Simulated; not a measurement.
# Mg2P2O7: one candidate structure, part 4 of 4

Aim: relax Mg2P2O7 from this start, structure reported for this formula (C2/m, No. 12), and see where it ends.

DFT PBE, scalar-relativistic, plane waves, PAW. The steps go on from the part before.

## Step 5: Variant: ecutwfc 36.7 Ry, dr2_threshold 1.0e-05

input.yaml

```yaml
crystal:
  lattice:
    - [3.2729390059, -4.1919272908, 0.0]
    - [3.2729390059, 4.1919272908, 0.0]
    - [-1.0939304853, 0.0, 4.4187019679]
  atoms:
    - { symbol: Mg, position: [0.6878178742, 0.3121821258, 0.5] }
    - { symbol: Mg, position: [0.3121821258, 0.6878178742, 0.5] }
    - { symbol: P, position: [0.2188388407, 0.2188388407, 0.9059090712] }
    - { symbol: P, position: [0.7811611593, 0.7811611593, 0.0940909288] }
    - { symbol: O, position: [0.0, 0.0, 0.0] }
    - { symbol: O, position: [0.0729992326, 0.3771467486, 0.7200736179] }
    - { symbol: O, position: [0.6228532514, 0.9270007674, 0.2799263821] }
    - { symbol: O, position: [0.9270007674, 0.6228532514, 0.2799263821] }
    - { symbol: O, position: [0.3771467486, 0.0729992326, 0.7200736179] }
    - { symbol: O, position: [0.3807958855, 0.3807958855, 0.2126619743] }
    - { symbol: O, position: [0.6192041145, 0.6192041145, 0.7873380257] }
basis:
  ecutwfc: "36.7 Ry"
kpoints:
  mp_grid: { grid: [6, 6, 6] }
hamiltonian:
  xc: pbe
scf:
  occupations: { method: gaussian, width: 0.02 }
  convergence: { dr2_threshold: 1.0e-05 }
output:
  forces: true
  eigenvalues: true
  stress: true
relax:
  adjacent_minimum: "off"
  f_tol: 0.01
  max_steps: 80
  cell: { stress_tol: 0.05 }
```

Launch:

```
> dft run input.yaml --threads 1 --pin off --max-ram 2560MiB --backend cpu --events-out ev --progress --plain --runs-dir out
```

Log:

```text
Warning: scf.convergence.dr2_threshold = 1e-5 eV is looser than this run's default, which is 1e-7 eV or tighter. The error in the forces grows as the threshold's square root, so leave the key out unless less accurate forces are enough
Warning: relax.cell: scf.convergence.dr2_threshold = 1e-5 eV is looser than the 1.1e-9 eV advised for a relaxation that steers and ends on the stress (1e-10 eV for each atom of the cell: 11). What an SCF threshold leaves in a stress goes as its square root, and in the free energy as the threshold itself, and one threshold admits the most on a small cell: of the crystals measured, under no hybrid functional and no lock of the moments, on runs that ended without the residual-converged pass, on stresses that held no estimate of that error, the worst erred by over 100 MPa in a component at 1e-7 eV an atom and by under 5 at 1e-10. Set scf.convergence.dr2_threshold to 1.1e-9 eV or tighter. The threshold is an SCF's pass mark: one that does not reach it within its budget of iterations ends unconverged, or closes short of it on a stop that the run arms, and scf.convergence.dr2_threshold's page says what that costs each kind of run
Warning: RAYON_NUM_THREADS=1 ignored (pool sized by the plan → 1); use --threads N
The last accepted step is kept in <dir> (removed where the run ends without a failure and the disk answers)
Engine: dft, aarch64-unknown-linux-gnu
Pseudopotentials: kind: paw
Pseudopotential: Mg, paw, valence charge 10, recommended cutoff 420 eV (normal), Mg.paw
Pseudopotential: P, paw, valence charge 5, recommended cutoff 420 eV (normal), P.paw
Pseudopotential: O, paw, valence charge 6, recommended cutoff 420 eV (normal), O.paw
Functional definition: PBE
  parameter kappa = 0.804
  parameter beta = 0.06672455060314922
  exchange = pbe_x(kappa = kappa, mu = beta*pi^2/3)
  correlation = pbe_c(beta = beta)
Crystal: 11 atoms, lattice volume = 121.248 Å³
Basis set: ecut = 499.3289376138798 eV, 3069 PW (Γ), exchange–correlation on 80×80×72 points (8 copies of the dense FFT grid, shifted against one another)
Bands: 47, of which v1, the nominal top of the filled ones, is band 36 counted from 1 (35 counted from 0)
Symmetry: 4 space group operations
Space group: C2/m (ITA 12), of the structure as read, at distance tolerance 4.9e-5 Å
k-points: 68 of 216
Non-local potential: Mg, projectors of the file, l = 0: 3, l = 1: 2, l = 2: 1
Non-local potential: P, projectors of the file, l = 0: 2, l = 1: 2, l = 2: 2
Non-local potential: O, projectors of the file, l = 0: 2, l = 1: 2, l = 2: 1
PAW form: soft (Blöchl's): semilocal exchange-correlation on the pseudo side does not see the compensation charge
PAW one-centre angular grid: Mg, 110 points (default); XC on 64 Gauss nodes
PAW one-centre angular grid: P, 110 points (default); XC on 64 Gauss nodes
PAW one-centre angular grid: O, 110 points (default); XC on 64 Gauss nodes
Initial density: superposition of atomic densities (neutral atoms: chi_scale 0, normalization atom), corrected by the library's trained network
Initial wavefunctions: pseudopotential atomic-orbital guess
Functional: x = pbe(κ = 0.804, μ = 0.2195149727645171), c = pbe(β = 0.06672455060314922)
SCF iter   1: F=—  HF=-9341.447042 eV  |F-HF|=—  |Δ(HF+E_count)|=         —  Δρ=1.72e-3  dr2=8.64e-4  ethr=1.77e-3  ⟨swp⟩=7.5  Hψ=15946  notcnv=0  defer=39
preconditioner: auto → Resta (q_TF=auto, 2.501 Å⁻¹)  ε∞=3.3  [insulator: Δε(μ)=5.337 eV  Ē_g=16.774 eV  σ=0.020 eV  W_gap=1.00  n_scr=32 (ndim 8)  ℏωp=25.2 eV  f_vac=0.066  D(μ)=0.00/eV (n_scr^D=0)  ε∞_Penn≈3.3]
SCF iter   2: F=—  HF=-9341.448166 eV  |F-HF|=—  |Δ(HF+E_count)|=   1.12e-3  Δρ=8.99e-4  dr2=2.94e-4  ethr=1.20e-6  ⟨swp⟩=3.6  Hψ=8982  notcnv=0  defer=239
SCF iter   3: F=—  HF=-9341.448813 eV  |F-HF|=—  |Δ(HF+E_count)|=   6.47e-4  Δρ=2.61e-4  dr2=3.48e-5  ethr=4.08e-7  ⟨swp⟩=2.0  Hψ=4830  notcnv=0  defer=239
iter 4 did not close the SCF: its close was put off for the readings that it lacked (scf_convergence_deferred on its scf_iter line)
SCF iter   4: F=-9341.448842 eV  HF=-9341.448842 eV  |F-HF|=7.06e-7  |Δ(HF+E_count)|=   2.97e-5  Δρ=7.68e-5  dr2=3.94e-6  ethr=4.83e-8  ⟨swp⟩=2.0  Hψ=4844  notcnv=0  defer=239
iter 5 did not close the SCF: its close was put off for the readings that it lacked (scf_convergence_deferred on its scf_iter line)
SCF iter   5: F=-9341.448843 eV  HF=-9341.448843 eV  |F-HF|=1.64e-8  |Δ(HF+E_count)|=   3.81e-7  Δρ=3.57e-5  dr2=8.85e-7  ethr=5.47e-9  ⟨swp⟩=2.9  Hψ=6052  notcnv=0  defer=239
SCF iter   6: F=-9341.448843 eV  HF=-9341.448843 eV  |F-HF|=4.95e-9  |Δ(HF+E_count)|=   2.84e-7  Δρ=7.99e-6  dr2=6.68e-8  ethr=1.23e-9  ⟨swp⟩=10.6  Hψ=14419  notcnv=0
SCF 1 converged in 6 iterations: F = -9341.448843 eV  dr2 = 6.68e-8
relax step   1: F+E_penalty+E_count = -9341.44884305 eV  Δ(F+E_penalty+E_count) = +0.000e0 eV  max|allowed force component| = 1.261e-2 eV/Å  Δτ_max = 0.0000 Å  P = +0.334 GPa  Ω = 121.248 Å³  (6 SCF iters, accepted)
Crystal: 11 atoms, lattice volume = 121.413 Å³
Initial density: handed on by an earlier stage of this run
Initial wavefunctions: those handed on with the density
iter 1 solved again at ethr=1.04e-7 eV; its pass at ethr=3.10e-3 eV (dr2=7.50e-5 eV) is discarded
SCF iter   1: F=—  HF=-9341.448973 eV  |F-HF|=—  |Δ(HF+E_count)|=         —  Δρ=2.38e-4  dr2=7.29e-5  ethr=1.04e-7  ⟨swp⟩=3.1  Hψ=12456  notcnv=0
preconditioner: auto → Resta (q_TF=auto, 2.501 Å⁻¹)  ε∞=3.3  [insulator: Δε(μ)=5.327 eV  Ē_g=16.764 eV  σ=0.020 eV  W_gap=1.00  n_scr=32 (ndim 8)  ℏωp=25.2 eV  f_vac=0.067  D(μ)=0.00/eV (n_scr^D=0)  ε∞_Penn≈3.3]
SCF iter   2: F=—  HF=-9341.449068 eV  |F-HF|=—  |Δ(HF+E_count)|=   9.42e-5  Δρ=1.02e-4  dr2=1.11e-5  ethr=1.01e-7  ⟨swp⟩=2.0  Hψ=4304  notcnv=0
SCF iter   3: F=-9341.449064 eV  HF=-9341.449065 eV  |F-HF|=1.03e-6  |Δ(HF+E_count)|=   2.74e-6  Δρ=3.98e-5  dr2=2.62e-6  ethr=1.39e-8  ⟨swp⟩=8.6  Hψ=15792  notcnv=0
SCF 2 converged in 3 iterations: F = -9341.449064 eV  dr2 = 2.62e-6
relax step   2: F+E_penalty+E_count = -9341.44906385 eV  Δ(F+E_penalty+E_count) = -2.208e-4 eV  max|allowed force component| = 9.601e-3 eV/Å  Δτ_max = 0.0009 Å  P = +0.174 GPa  Ω = 121.413 Å³  energy of the carried Pulay correction = -1.410e-5 eV  (3 SCF iters, accepted)
Crystal: 11 atoms, lattice volume = 121.578 Å³
iter 1 solved again at ethr=1.46e-7 eV; its pass at ethr=3.10e-3 eV (dr2=1.05e-4 eV) is discarded
SCF iter   1: F=—  HF=-9341.449045 eV  |F-HF|=—  |Δ(HF+E_count)|=         —  Δρ=2.77e-4  dr2=1.02e-4  ethr=1.46e-7  ⟨swp⟩=3.4  Hψ=12858  notcnv=0  defer=1
preconditioner: auto → Resta (q_TF=auto, 2.500 Å⁻¹)  ε∞=3.3  [insulator: Δε(μ)=5.315 eV  Ē_g=16.752 eV  σ=0.020 eV  W_gap=1.00  n_scr=32 (ndim 8)  ℏωp=25.2 eV  f_vac=0.067  D(μ)=0.00/eV (n_scr^D=0)  ε∞_Penn≈3.3]
SCF iter   2: F=—  HF=-9341.449134 eV  |F-HF|=—  |Δ(HF+E_count)|=   8.92e-5  Δρ=1.23e-4  dr2=1.83e-5  ethr=1.42e-7  ⟨swp⟩=2.0  Hψ=4323  notcnv=0
SCF iter   3: F=-9341.449128 eV  HF=-9341.449130 eV  |F-HF|=1.58e-6  |Δ(HF+E_count)|=   3.92e-6  Δρ=4.91e-5  dr2=4.57e-6  ethr=1.39e-8  ⟨swp⟩=9.2  Hψ=16095  notcnv=0
SCF 3 converged in 3 iterations: F = -9341.449128 eV  dr2 = 4.57e-6
relax step   3: F+E_penalty+E_count = -9341.44912848 eV  Δ(F+E_penalty+E_count) = -6.463e-5 eV  max|allowed force component| = 1.911e-3 eV/Å  Δτ_max = 0.0009 Å  P = -0.004 GPa  Ω = 121.578 Å³  energy of the carried Pulay correction = -2.825e-5 eV  (3 SCF iters, accepted)
Initial wavefunctions: pseudopotential atomic-orbital guess (no wavefunctions were taken with the density)
iter 1 solved again at ethr=3.23e-7 eV; its pass at ethr=3.10e-3 eV (dr2=2.32e-4 eV) is discarded
SCF iter   1: F=—  HF=-9341.448886 eV  |F-HF|=—  |Δ(HF+E_count)|=         —  Δρ=8.80e-5  dr2=4.76e-6  ethr=3.23e-7  ⟨swp⟩=4.1  Hψ=26017  notcnv=0
preconditioner: auto → Resta (q_TF=auto, 2.500 Å⁻¹)  ε∞=3.3  [insulator: Δε(μ)=5.316 eV  Ē_g=16.753 eV  σ=0.020 eV  W_gap=1.00  n_scr=32 (ndim 8)  ℏωp=25.2 eV  f_vac=0.067  D(μ)=0.00/eV (n_scr^D=0)  ε∞_Penn≈3.3]
SCF iter   2: F=—  HF=-9341.449116 eV  |F-HF|=—  |Δ(HF+E_count)|=   2.30e-4  Δρ=4.76e-5  dr2=1.68e-6  ethr=6.62e-9  ⟨swp⟩=8.4  Hψ=14138  notcnv=0
SCF iter   3: F=-9341.449155 eV  HF=-9341.449155 eV  |F-HF|=2.44e-7  |Δ(HF+E_count)|=   3.96e-5  Δρ=1.89e-5  dr2=4.46e-7  ethr=2.33e-9  ⟨swp⟩=3.0  Hψ=11054  notcnv=0
SCF 4 converged in 3 iterations: F = -9341.449155 eV  dr2 = 4.46e-7
relax step   4: F+E_penalty+E_count = -9341.44915493 eV  Δ(F+E_penalty+E_count) = -2.645e-5 eV  max|allowed force component| = 2.111e-3 eV/Å  Δτ_max = 0.0000 Å  P = -0.007 GPa  Ω = 121.578 Å³  stress off target by 1.68e-2 GPa  SCF on the basis re-selected at this cell (its energy is not comparable with the rows above)  (3 SCF iters)
basis re-selected at this cell: Δ(F+E_penalty+E_count) = -2.645e-5 eV, ΔP = -0.002 GPa vs the last step (what re-selecting the basis moved, of the pressure what is left beyond the Pulay correction that the steps carried, after the strain that the cell walked since its last selection, with what the two solves' SCF thresholds leave and, on support functions, any second-order correction that the steps lacked; it is no measure of the basis error at this ecutwfc). This SCF's stress stands 1.68e-2 GPa from its target on what of the cell is left free (relax.cell.stress_tol is 5.00e-2 GPa) and its largest allowed force component is 2.11e-3 eV/Å (relax.f_tol is 1.00e-2 eV/Å): within both
SCF converged after 3 iterations
Free energy (F): -9341.449155 eV
Harris-Foulkes:  -9341.449155 eV  (|F-HF|=2.44e-7)
Internal energy: -9341.449155 eV  (E = F + TS)
E sigma→0 (E₀):  -9341.449155 eV
Fermi energy:    7.675353 eV
--- Per-component energies (eV) ---
  E_band       = -803.596651
  E_kinetic    = 1555.843974
  E_local      = -6014.930054  (includes V_loc(G=0)·N_el)
  E_nonlocal   = 587.648351
  E_hartree    = 2130.289737
  E_xc         = -705.226553
  E_vxc        = -865.640455  (∫ρ·V_xc dr)
  E_paw        = -2834.740270  (= ΣΔE_a)
  E_vpaw       = -327.146550  (= ΣTr[D̂ρ^β])
  E_aug_tail   = 0.007502  (compensation charges beyond the density's cutoff)
  E_ewald      = -4060.341840
  E_smearing   = -0.000000  (= −TS)
  E_closure    = -0.000000  (closes the sum)
  Σ components = -9341.449155   (vs F -9341.449155, Δ=0.00e0)
--- Forces (eV/Å), atoms counted from 1 ---
  atom   1  Mg    -0.00000000    -0.00037355     0.00000000
  atom   2  Mg     0.00000000     0.00037355    -0.00000000
  atom   3  P     -0.00108095     0.00000000    -0.00022076
  atom   4  P      0.00108095    -0.00000000     0.00022076
  atom   5  O      0.00000000     0.00000000     0.00000000
  atom   6  O      0.00132651    -0.00091226     0.00170703
  atom   7  O     -0.00132651    -0.00091226    -0.00170703
  atom   8  O     -0.00132651     0.00091226    -0.00170703
  atom   9  O      0.00132651     0.00091226     0.00170703
  atom  10  O      0.00211090    -0.00000000    -0.00017217
  atom  11  O     -0.00211090     0.00000000     0.00017217
  max |Σ_I F_I| component: 3.47e-18 eV/Å
--- Stress (GPa, compression-positive) ---
       -0.001210      -0.000000      -0.008327
       -0.000000      -0.006025       0.000000
       -0.008300       0.000000      -0.012351
  P = ⅓ Tr σ = -0.0065 GPa (-0.065 kbar)
--- Band table (eV; the first three rows and the last of 68) ---
  k-point 0: bands = ["-67.7935", "-67.7925", "-34.5805", "-34.5800", "-34.5508", "-34.5377", "-34.5308", "-34.5268", "-16.0504", "-14.3788", "-13.5409", "-12.5968", "-12.5762", "-12.5605", "-12.3875", "-5.0889", "-2.6111", "-0.7549", "-0.4043", "0.0143", "0.0286", "0.2893", "0.8413", "1.4035", "1.7226", "2.2892", "2.5687", "3.0097", "3.3351", "3.3761", "3.4351", "3.6802", "4.1229", "4.5597", "4.5598", "4.7590", "10.3332", "13.7052", "13.7625", "13.8457", "14.0179", "14.7180", "15.0119", "15.5762", "16.7859", "17.0552", "17.2471"]
  k-point 1: bands = ["-67.7935", "-67.7925", "-34.5806", "-34.5800", "-34.5508", "-34.5377", "-34.5308", "-34.5268", "-16.0206", "-14.3882", "-13.5171", "-12.6488", "-12.5814", "-12.5618", "-12.3999", "-5.1323", "-2.3733", "-1.1471", "-0.4637", "-0.0304", "0.1400", "0.5387", "0.9431", "1.3475", "1.7704", "2.1175", "2.7050", "3.0167", "3.1748", "3.2222", "3.5337", "3.6384", "4.1784", "4.6259", "4.6441", "4.7149", "10.7455", "13.7240", "13.7309", "13.8454", "14.1124", "14.8804", "15.0081", "15.4736", "16.6149", "16.8885", "17.0791"]
  k-point 2: bands = ["-67.7935", "-67.7925", "-34.5806", "-34.5801", "-34.5507", "-34.5376", "-34.5307", "-34.5269", "-15.9577", "-14.4101", "-13.4474", "-12.8432", "-12.5402", "-12.5349", "-12.4352", "-5.2163", "-1.7673", "-1.5268", "-0.7939", "-0.2732", "0.3263", "0.8630", "1.2290", "1.3346", "1.6865", "1.9481", "2.8211", "2.8667", "2.9611", "3.0287", "3.4065", "3.8390", "4.3071", "4.6379", "4.7116", "4.8910", "11.6753", "13.4180", "13.9699", "13.9833", "14.3305", "14.9180", "15.2138", "15.3535", "16.1235", "16.1837", "16.7858"]
  k-point 67: bands = ["-67.7931", "-67.7928", "-34.5820", "-34.5787", "-34.5508", "-34.5376", "-34.5327", "-34.5250", "-15.8643", "-14.5016", "-13.3802", "-12.7694", "-12.6495", "-12.5833", "-12.4924", "-5.1088", "-1.8071", "-1.7677", "-0.7815", "-0.2156", "0.1789", "0.6677", "0.9061", "1.8230", "2.0703", "2.1269", "2.6571", "3.0259", "3.1855", "3.2112", "3.4647", "3.7939", "4.1598", "4.6901", "4.7291", "4.8114", "12.7554", "12.9609", "13.0423", "14.2162", "14.8120", "14.8233", "15.1890", "15.2190", "15.5004", "16.0810", "16.2980"]
--- Relaxed structure (3 steps of the walk, 3 accepted, 1 SCFs on fresh bases) ---
  F+E_penalty+E_count = -9341.44915493 eV   max|allowed force component| = 2.111e-3 eV/Å   (the final SCF, on the basis selected at the relaxed cell)
  cell:  # Å, volume = 121.5784 Å³
    - [3.2762842689842713, -4.196620572009254, -0.00044720537237247525]
    - [3.2762842689842713, 4.196620572009254, -0.00044720537237247633]
    - [-1.0956523482855405, -5.993017039765116e-19, 4.42140098283071]
  atoms:
    - { symbol: Mg, position: [0.6877706985917903, 0.3122293014082095, 0.5000000000000001] }
    - { symbol: Mg, position: [0.3122293014082095, 0.6877706985917903, 0.5000000000000001] }
    - { symbol: P, position: [0.2187232770293973, 0.2187232770293973, 0.905885202234357] }
    - { symbol: P, position: [0.7812767229706028, 0.7812767229706028, 0.09411479776564323] }
    - { symbol: O, position: [-9.345551706815753e-23, -2.4447327941964147e-21, -8.364772724406099e-22] }
    - { symbol: O, position: [0.07295428334791909, 0.3768236625558877, 0.7200450935576806] }
    - { symbol: O, position: [0.6231763374441124, 0.9270457166520809, 0.27995490644231946] }
    - { symbol: O, position: [0.9270457166520809, 0.6231763374441124, 0.27995490644231946] }
    - { symbol: O, position: [0.3768236625558877, 0.07295428334791909, 0.7200450935576806] }
    - { symbol: O, position: [0.3806842365465293, 0.3806842365465293, 0.21255752535239994] }
    - { symbol: O, position: [0.6193157634534708, 0.6193157634534708, 0.7874424746476002] }
```

Wall time 2.3 min (1 thread of Arm Neoverse V1, shared host); peak memory 0.61 GiB.

```tsv
run	ending	energy change	pressure (GPa)	gap (eV)	force (eV/Å)	cycles	time
step 4	converged	0	0.0	5.32	0.00	-	2 min
variant	converged	-3.3 meV/atom	0.0	5.32	0.00	-	2.3 min
```

Changing the cutoff and convergence setting moves the energy by -3.3 meV/atom. More plane waves (499.329 against 420 eV) lower the energy, so the reference carries at least that much basis error. 

## Step 6: Results

This closing draws on all 4 parts. Changes of volume or cell count from the first structure of part 1.

Formation energies count from the elements, computed with the same settings in runs not shown here.

| quantity | value |
| --- | --- |
| cell (conventional) | a = 6.552 Å, b = 8.392 Å, c = 4.555 Å, α = 90.00°, β = 103.92°, γ = 90.00° |
| space group | C2/m (No. 12) |
| volume | 11.05 Å³/atom |
| gap on the mesh | 5.32 eV |
| formation energy from the elements | -2.517 eV/atom |

The space group stayed C2/m, and from the first guess the volume went from 10.69 to 11.05 Å³/atom. With -2.52 eV/atom it lies under the elements, which doesn't yet make it stable against other compounds of them.

The gaps are Kohn-Sham values of a semilocal functional, not quasiparticle or optical gaps. Such gaps usually fall short of the measured ones.
